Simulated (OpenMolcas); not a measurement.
# Cr⁴⁺ among point charges: CASSCF and CASPT2 levels and susceptibility, part 2 of 2

How does a field of 4 point charges split the states of Cr⁴⁺, and what χT follows?

OpenMolcas 26.06; ANO-RCC-VDZP, DKH2, active space 2 electrons in 5 orbitals (3d), orbitals: per spin and parity. Surroundings: 4 point charges of -2.5 e arranged as a tetrahedron (Td), 1.83 Å from the ion. The steps go on from the part before.

## (6) CASPT2: IPEA 0.25, imaginary shift 0.1 (closed shells correlated: 3s 3p)

The input, a.inp:

```
>>> COPY JOB001 $Project.JobIph
&CASPT2
Multistate=10 1 2 3 4 5 6 7 8 9 10
NoMult
Frozen=5
IPEA=0.25
Imaginary=0.1
MaxIter=60
WThr=0.0 0.3 0.05
PrWF=0.5
NoMix
>>> COPY JOB002 $Project.JobIph
&CASPT2
Multistate=15 1 2 3 4 5 6 7 8 9 10 11 12 13 14 15
NoMult
Frozen=5
IPEA=0.25
Imaginary=0.1
MaxIter=60
WThr=0.0 0.3 0.05
PrWF=0.5
NoMix
```

Output:

```text
Orbital specifications:
      -----------------------

      Symmetry species                           1
                                                 a
      Frozen orbitals                            5
      Inactive orbitals                          4
      Active orbitals                            5
      Secondary orbitals                        20
      Deleted orbitals                           0
      Number of basis functions                 34
Type of calculation                        SS-CASPT2
      Fock operator                              state-specific
      IPEA shift                                 0.25
      Real shift                                 0.00
      Imaginary shift                            0.10
      The input orbitals will be transformed to quasi-canonical
Reference energy:       -1057.5836978526
      E2 (Non-variational):      -0.2274809688
      Shift correction:          -0.0000615348
      E2 (Variational):          -0.2275425036
      Total energy:           -1057.8112403562
      Residual norm:              0.0000000544
      Reference weight:           0.96521
      Contributions to the CASPT2 correlation energy
      Active & Virtual Only:         -0.0032248609
      One Inactive Excited:          -0.0767594840
      Two Inactive Excited:          -0.1474966239
Reference energy:       -1057.5727407192
      E2 (Non-variational):      -0.2281556704
      Shift correction:          -0.0000631248
      E2 (Variational):          -0.2282187952
      Total energy:           -1057.8009595144
      Residual norm:              0.0000002266
      Reference weight:           0.96489
      Contributions to the CASPT2 correlation energy
      Active & Virtual Only:         -0.0033444549
      One Inactive Excited:          -0.0770483971
      Two Inactive Excited:          -0.1477628183
::    CASPT2 Root  1     Total energy:  -1057.81124036
::    CASPT2 Root  2     Total energy:  -1057.80095951
::    CASPT2 Root  3     Total energy:  -1057.80290979
::    CASPT2 Root  4     Total energy:  -1057.80287094
::    CASPT2 Root  5     Total energy:  -1057.79232011
::    CASPT2 Root  6     Total energy:  -1057.79258737
::    CASPT2 Root  7     Total energy:  -1057.79429747
::    CASPT2 Root  8     Total energy:  -1057.72716455
::    CASPT2 Root  9     Total energy:  -1057.72753852
::    CASPT2 Root 10     Total energy:  -1057.72716233
Orbital specifications:
      -----------------------

      Symmetry species                           1
                                                 a
      Frozen orbitals                            5
      Inactive orbitals                          4
      Active orbitals                            5
      Secondary orbitals                        20
      Deleted orbitals                           0
      Number of basis functions                 34
Type of calculation                        SS-CASPT2
      Fock operator                              state-specific
      IPEA shift                                 0.25
      Real shift                                 0.00
      Imaginary shift                            0.10
      The input orbitals will be transformed to quasi-canonical
Reference energy:       -1057.5051040953
      E2 (Non-variational):      -0.2419998688
      Shift correction:          -0.0000741197
      E2 (Variational):          -0.2420739885
      Total energy:           -1057.7471780838
      Residual norm:              0.0000002609
      Reference weight:           0.96133
      Contributions to the CASPT2 correlation energy
      Active & Virtual Only:         -0.0081373327
      One Inactive Excited:          -0.0779501365
      Two Inactive Excited:          -0.1559123996
Reference energy:       -1057.5051040953
      E2 (Non-variational):      -0.2418906175
      Shift correction:          -0.0000740408
      E2 (Variational):          -0.2419646583
      Total energy:           -1057.7470687536
      Residual norm:              0.0000002650
      Reference weight:           0.96136
      Contributions to the CASPT2 correlation energy
      Active & Virtual Only:         -0.0081373552
      One Inactive Excited:          -0.0779490241
      Two Inactive Excited:          -0.1558042382
::    CASPT2 Root  1     Total energy:  -1057.74717808
::    CASPT2 Root  2     Total energy:  -1057.74706875
::    CASPT2 Root  3     Total energy:  -1057.73980710
::    CASPT2 Root  4     Total energy:  -1057.73931858
::    CASPT2 Root  5     Total energy:  -1057.73981551
::    CASPT2 Root  6     Total energy:  -1057.70404407
::    CASPT2 Root  7     Total energy:  -1057.69852322
::    CASPT2 Root  8     Total energy:  -1057.69849858
::    CASPT2 Root  9     Total energy:  -1057.69706317
::    CASPT2 Root 10     Total energy:  -1057.69472607
::    CASPT2 Root 11     Total energy:  -1057.69475387
::    CASPT2 Root 12     Total energy:  -1057.69201836
::    CASPT2 Root 13     Total energy:  -1057.69207660
::    CASPT2 Root 14     Total energy:  -1057.69157315
::    CASPT2 Root 15     Total energy:  -1057.56050780
```

Time for this run: 3.7 s (1 thread, shared host).

SS-CASPT2: lowest energy less the reference's lowest, -0.2275 hartree; reference weights 0.954 to 0.965.

Spin-free states, with their symmetry labels:

| state | degeneracy | E (cm-1) | free-ion L (%) |
| --- | --- | --- | --- |
| 3A2 | 1 | 0 | F (100) |
| 3T2 | 3 | 1974 | F (100) |
| 3T1 | 3 | 3988 | F (100) |
| 1E | 2 | 14072 | D (94) |
| 1T2 | 3 | 15713 | D (98) |
| 3T1 | 3 | 18425 | P (100) |
| 1A1 | 1 | 23527 | G (99) |
| 1T1 | 3 | 24847 | G (100) |
| 1E | 2 | 25569 | G (94) |
| 1T2 | 3 | 26195 | G (98) |
| 1A1 | 1 | 55029 | S (99) |

With spin-orbit coupling:

```csv
E (cm-1),Degeneracy,Label,2S+1
0,3,T2,3
1930,1,A2,3
1990,2,E,3
2060,3,T2,3
2130,3,T1,3
3910,3,T2,3
4020,2,E,3
4410,3,T1,3
4610,1,A1,3
14170,2,E,1
15770,3,T2,1
18200,1,A1,3
18380,3,T1,3
18760,2,E,3
18800,3,T2,3
23660,1,A1,1
24980,3,T1,1
25700,2,E,1
26320,3,T2,1
55170,1,A1,1
```

Powder χT (cm³ K/mol): 0.42 at 2 K, 0.43 at 5 K, 0.43 at 10 K, 0.44 at 20 K, 0.47 at 50 K, 0.52 at 100 K, 0.57 at 150 K, 0.61 at 200 K, 0.66 at 250 K, 0.71 at 300 K.

## (7) The methods side by side

A. CASSCF
B. SS-CASPT2, IPEA 0.25, imaginary shift 0.1 (closed shells correlated: 3s 3p)

| method | ground state | first state of that spin (cm-1) | first gap with spin-orbit (cm-1) | χT at 300 K |
| --- | --- | --- | --- | --- |
| A | 3A2 | 3T2 2405 | 2338.9 | 0.75 |
| B | 3A2 | 3T2 1974 | 1929.5 | 0.71 |

## (8) What came out

What follows sums up all 2 parts.

```
                                            quantity                                                                        value
                                              method  SS-CASPT2, IPEA 0.25, imaginary shift 0.1 (closed shells correlated: 3s 3p)
                              spin-free ground state                                              3A2, 1-fold in its orbital part
first state of the same spin within the active space                                                             3T2 at 1970 cm⁻¹
                                        lowest level                                                                    3-fold T2
                                          next level                                                                  1929.5 cm⁻¹
                                         χT at 300 K                                                               0.71 cm³ K/mol
                           effective moment at 300 K                                                                      2.38 μB
```

Cost by method:

| method | time of its own steps | time with the reference |
| --- | --- | --- |
| A. CASSCF | 8 s | 8 s |
| B. SS-CASPT2, IPEA 0.25, imaginary shift 0.1, +3s 3p | 3.7 s | 12 s |

Times are of one thread on a shared host.

What this shows: The spin-free ground state (3A2) comes to 100 % from free-ion F terms and keeps the highest spin of the shell. χT at 300 K is 0.71, against 1.00 cm³ K/mol for the spin alone, so spin-orbit coupling lowers it. CASPT2 does not keep the components of a term degenerate, and the means are used. The field of point charges can differ much from that of real complexes. Point charges carry no covalency, so the field is a model and not that of real ligands.

Run times: of two timed runs behind this, the shorter needed 3.7 s of wall time and the longer 8 s, on one thread (processor not recorded).
